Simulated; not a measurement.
# Al₃Pt₂: a line through an energy map, part 2 of 2

How does the energy of Al₃Pt₂ (P-3m1, No. 164; 5 atoms in the cell) vary with strain +e along z and -e/2 along x and y, at amplitude of mode 14 (336 cm⁻¹) = −0.100 Å?

DFT PBEsol, scalar-relativistic, plane waves, PAW. The steps go on from the part before.

### 7 Point (−0.100 Å, 0.00 %)

input.yaml reads:

```yaml
crystal:
  lattice:
    - [4.2061476732, 0.0, 0.0]
    - [-2.1030738366, 3.6426307371, 0.0]
    - [0.0, 0.0, 5.1794765536]
  atoms:
    - { symbol: Al, position: [-0.0136714379, -0.0273428758, 0.0] }
    - { symbol: Al, position: [0.3353279876, 0.6706559752, 0.6465371122] }
    - { symbol: Al, position: [0.668661321, 0.3373226419, 0.3534628878] }
    - { symbol: Pt, position: [0.3340028878, 0.6680057757, 0.1644702453] }
    - { symbol: Pt, position: [0.6673362212, 0.3346724424, 0.8355297547] }
basis:
  ecutwfc: 420
kpoints:
  mp_grid: { grid: [12, 12, 8] }
hamiltonian:
  xc: pbesol
scf:
  occupations: { method: gaussian, width: 0.15 }
output:
  forces: true
  stress: true
  eigenvalues: true
```

Command:

```console
$ dft run input.yaml --threads 4 --pin off --max-ram 8192MiB --backend cpu --events-out ev --progress --plain --runs-dir out
```

Standard output (excerpt; [...] marks lines left out):

```text
Warning: RAYON_NUM_THREADS=4 ignored (pool sized by the plan → 4); use --threads N
[...]
Pseudopotentials: kind: paw
Pseudopotential: Al, paw, valence charge 3, recommended cutoff 420 eV (normal), Al.paw
Pseudopotential: Pt, paw, valence charge 18, recommended cutoff 420 eV (normal), Pt.paw
Functional definition: PBEsol
[...]
Crystal: 5 atoms, lattice volume = 79.357 Å³
Basis set: ecut = 420 eV, 1535 PW (Γ), exchange–correlation on 60×60×72 points (8 copies of the dense FFT grid, shifted against one another)
Bands: 28, of which v1, the nominal top of the filled ones, is band 23 counted from 1 (22 counted from 0)
Symmetry: 2 space group operations
Space group: Cm (ITA 8), of the structure as read, at distance tolerance 4.3e-5 Å
k-points: 320 of 1152 (time reversal used)
[...]
SCF iter   1: F=—  HF=-26346.170874 eV  |F-HF|=—  |Δ(HF+E_count)|=         —  Δρ=3.82e-3  dr2=1.45e-2  ethr=1.77e-3  ⟨swp⟩=6.2  Hψ=40267  notcnv=0
[...]
SCF iter   7: F=-26346.168775 eV  HF=-26346.168775 eV  |F-HF|=1.19e-8  |Δ(HF+E_count)|=   2.02e-9  Δρ=3.11e-6  dr2=2.12e-8  ethr=2.22e-10  ⟨swp⟩=8.2  Hψ=38366  notcnv=0
[...]
SCF converged after 7 iterations
Free energy (F): -26346.168775 eV
[...]
E sigma→0 (E₀):  -26346.162838 eV
Entropy (-TS):   -0.011874 eV (-2.375 meV/atom)
Fermi energy:    13.744863 eV
[...]
--- Forces (eV/Å), atoms counted from 1 ---
  atom   1  Al     0.00000000     1.12935228     0.00680108
  atom   2  Al     0.00000000    -0.15799287    -0.00665484
  atom   3  Al     0.00000000    -0.16793937     0.00800559
  atom   4  Pt     0.00000000    -0.32868887     0.03746491
  atom   5  Pt     0.00000000    -0.47472735    -0.04563144
[...]
--- Stress (GPa, compression-positive) ---
        0.321822       0.000000       0.000000
        0.000000       0.716199       0.209933
        0.000000       0.209933       0.272927
  P = ⅓ Tr σ = 0.4370 GPa (4.370 kbar)
--- Band table (eV; the first three rows and the last of 320) ---
[... band rows left out ...]
[...]
```

Run time: 15 s. Hardware: 4 threads of Arm Neoverse V2, shared host; peak memory 0.74 GiB.

That is 0.060 eV from the zero.

### 8 The run at (−0.100 Å, 2.33 %)

Edit input.yaml of step 7 so:

```diff
@@ -2,5 +2,5 @@
   lattice:
-    - [4.2061476732, 0.0, 0.0]
-    - [-2.1030738366, 3.6426307371, 0.0]
-    - [0.0, 0.0, 5.1794765536]
+    - [4.1571460528, 0.0, 0.0]
+    - [-2.0785730264, 3.600194089, 0.0]
+    - [0.0, 0.0, 5.3001583573]
   atoms:
```

Command:

```console
$ dft run input.yaml --threads 4 --pin off --max-ram 8192MiB --backend cpu --events-out ev --progress --plain --runs-dir out
```

Standard output (excerpt; [...] marks lines left out):

```text
[...]
SCF converged after 7 iterations
Free energy (F): -26346.127436 eV
[...]
E sigma→0 (E₀):  -26346.121569 eV
Entropy (-TS):   -0.011735 eV (-2.347 meV/atom)
Fermi energy:    13.779888 eV
[...]
--- Forces (eV/Å), atoms counted from 1 ---
  atom   1  Al     0.00000000     1.19819972     0.00747058
  atom   2  Al     0.00000000    -0.16006820    -0.13360134
  atom   3  Al     0.00000000    -0.16839797     0.13485711
  atom   4  Pt     0.00000000    -0.35883636     0.28974142
  atom   5  Pt     0.00000000    -0.51089283    -0.29849886
[...]
--- Stress (GPa, compression-positive) ---
        2.511466       0.000000       0.000000
        0.000000       2.897734       0.231177
        0.000000       0.231178      -4.077885
  P = ⅓ Tr σ = 0.4438 GPa (4.438 kbar)
--- Band table (eV; the first three rows and the last of 320) ---
  k-point 0: bands = ["-85.3942", "-85.3880", "-39.6343", "-39.6271", "-39.6226", "-39.5709", "-39.5536", "-39.5524", "2.6648", "6.5584", "7.7227", "7.8520", "7.9453", "8.5213", "8.5327", "9.7096", "9.7191", "10.9290", "10.9576", "10.9608", "11.5362", "15.3664", "15.3756", "16.9892", [...]
[...]
```

Run time: 15 s. Hardware: 4 threads of Arm Neoverse V2, shared host; peak memory 0.74 GiB.

On the map this point reads 0.102 eV.

### 9 The run at (−0.100 Å, 4.67 %)

Edit input.yaml of step 8 so:

```diff
@@ -2,5 +2,5 @@
   lattice:
-    - [4.1571460528, 0.0, 0.0]
-    - [-2.0785730264, 3.600194089, 0.0]
-    - [0.0, 0.0, 5.3001583573]
+    - [4.1079341251, 0.0, 0.0]
+    - [-2.0539670625, 3.5575753094, 0.0]
+    - [0.0, 0.0, 5.4213581087]
   atoms:
```

Command:

```console
$ dft run input.yaml --threads 4 --pin off --max-ram 8192MiB --backend cpu --events-out ev --progress --plain --runs-dir out
```

Standard output (excerpt; [...] marks lines left out):

```text
[...]
SCF converged after 7 iterations
Free energy (F): -26346.015455 eV
[...]
E sigma→0 (E₀):  -26346.009525 eV
Entropy (-TS):   -0.011859 eV (-2.372 meV/atom)
Fermi energy:    13.849397 eV
[...]
--- Forces (eV/Å), atoms counted from 1 ---
  atom   1  Al     0.00000000     1.26718525     0.00818015
  atom   2  Al    -0.00000000    -0.16097881    -0.22616276
  atom   3  Al    -0.00000000    -0.16779176     0.22730337
  atom   4  Pt    -0.00000000    -0.38992343     0.48890827
  atom   5  Pt    -0.00000000    -0.54848668    -0.49823593
[...]
--- Stress (GPa, compression-positive) ---
        5.007833       0.000000       0.000000
        0.000000       5.386223       0.252869
        0.000000       0.252870      -7.479236
  P = ⅓ Tr σ = 0.9716 GPa (9.716 kbar)
--- Band table (eV; the first three rows and the last of 320) ---
  k-point 0: bands = ["-85.3834", "-85.3773", "-39.6263", "-39.6212", "-39.6084", "-39.5530", "-39.5480", "-39.5452", "2.6721", "6.4954", "7.6676", "7.8486", "7.9115", "8.5382", "8.5499", "9.6952", "9.7049", "10.8502", "10.9878", "10.9916", "11.4698", "15.5763", "15.5848", "17.2010", [...]
[...]
```

It took 13 s on 4 threads of Arm Neoverse V2, shared host; peak memory 0.75 GiB.

On the map this point reads 0.213 eV.

### 10 The run at (−0.100 Å, 7.00 %)

Edit input.yaml of step 9 so:

```diff
@@ -2,5 +2,5 @@
   lattice:
-    - [4.1079341251, 0.0, 0.0]
-    - [-2.0539670625, 3.5575753094, 0.0]
-    - [0.0, 0.0, 5.4213581087]
+    - [4.0589325047, 0.0, 0.0]
+    - [-2.0294662523, 3.5151386613, 0.0]
+    - [0.0, 0.0, 5.5420399124]
   atoms:
```

Command:

```console
$ dft run input.yaml --threads 4 --pin off --max-ram 8192MiB --backend cpu --events-out ev --progress --plain --runs-dir out
```

Standard output (excerpt; [...] marks lines left out):

```text
Warning: RAYON_NUM_THREADS=4 ignored (pool sized by the plan → 4); use --threads N
[...]
Pseudopotentials: kind: paw
Pseudopotential: Al, paw, valence charge 3, recommended cutoff 420 eV (normal), Al.paw
Pseudopotential: Pt, paw, valence charge 18, recommended cutoff 420 eV (normal), Pt.paw
Functional definition: PBEsol
[...]
Crystal: 5 atoms, lattice volume = 79.072 Å³
Basis set: ecut = 420 eV, 1543 PW (Γ), exchange–correlation on 60×60×80 points (8 copies of the dense FFT grid, shifted against one another)
Bands: 28, of which v1, the nominal top of the filled ones, is band 23 counted from 1 (22 counted from 0)
Symmetry: 2 space group operations
Space group: Cm (ITA 8), of the structure as read, at distance tolerance 4.3e-5 Å
k-points: 320 of 1152 (time reversal used)
[...]
SCF iter   1: F=—  HF=-26345.845762 eV  |F-HF|=—  |Δ(HF+E_count)|=         —  Δρ=3.28e-3  dr2=1.48e-2  ethr=1.77e-3  ⟨swp⟩=6.2  Hψ=40230  notcnv=0
[...]
SCF iter   7: F=-26345.843312 eV  HF=-26345.843312 eV  |F-HF|=8.61e-9  |Δ(HF+E_count)|=   1.25e-8  Δρ=3.34e-6  dr2=2.21e-8  ethr=2.22e-10  ⟨swp⟩=8.1  Hψ=38910  notcnv=0
[...]
SCF converged after 7 iterations
Free energy (F): -26345.843312 eV
[...]
E sigma→0 (E₀):  -26345.837673 eV
Entropy (-TS):   -0.011279 eV (-2.256 meV/atom)
Fermi energy:    13.942513 eV
[...]
--- Forces (eV/Å), atoms counted from 1 ---
  atom   1  Al     0.00000000     1.33526569     0.00887153
  atom   2  Al    -0.00000000    -0.16138928    -0.29370160
  atom   3  Al    -0.00000000    -0.16692243     0.29471519
  atom   4  Pt    -0.00000000    -0.42069047     0.65155017
  atom   5  Pt    -0.00000000    -0.58625792    -0.66144192
[...]
--- Stress (GPa, compression-positive) ---
        7.667410       0.000000       0.000000
        0.000000       8.039452       0.276461
        0.000000       0.276462      -9.809632
  P = ⅓ Tr σ = 1.9657 GPa (19.657 kbar)
--- Band table (eV; the first three rows and the last of 320) ---
[... band rows left out ...]
[...]
```

Run time: 14 s. Hardware: 4 threads of Arm Neoverse V2, shared host; peak memory 0.75 GiB.

That is 0.386 eV from the zero.

### 11 The line in numbers

What follows sums up all 2 parts.

```
strain +e along z and -e/2 along x and y (%)  step  energy (eV)  slope (eV per %)  pressure (GPa)  largest force on an atom (eV/Å)
                                       −7.00     3        0.541             −0.15            4.31                             1.01
                                       −4.67     5        0.258             −0.09            2.27                             0.99
                                       −2.33     6        0.105             −0.04            1.01                             1.06
                                        0.00     7        0.060              0.00            0.44                             1.13
                                        2.33     8        0.102              0.03            0.44                             1.20
                                        4.67     9        0.213              0.06            0.97                             1.27
                                        7.00    10        0.386              0.09            1.97                             1.33
```

Energies count from the relaxed high-symmetry cell. Slopes come from the forces (and the stress, where the cell changes), not from differences of energies.

```
                                                                                       run       outcome
step 4, run with mixing.algorithm broyden, mixing.beta 0.9, mixing.ndim 2 (against step 3)  0.0 meV/atom
```

**Reading.** Along the line the energy is lowest at 0.00 %, 0.060 eV from the zero. A fit to energies and slopes at the lowest point and its two neighbours puts the minimum at −0.082 %, with a curvature of about 0.016 eV per %². The well is lopsided: two grid steps out, the energy rises by 0.198 eV towards smaller values and 0.153 eV towards larger ones. The highest point computed, at −7.00 %, lies 0.481 eV above the lowest. This is one cut through a surface in two coordinates; the map's lowest point lies off it. A rigid map gives upper bounds: relaxing the other coordinates can only lower a point. The runs treat Pt without spin-orbit coupling.
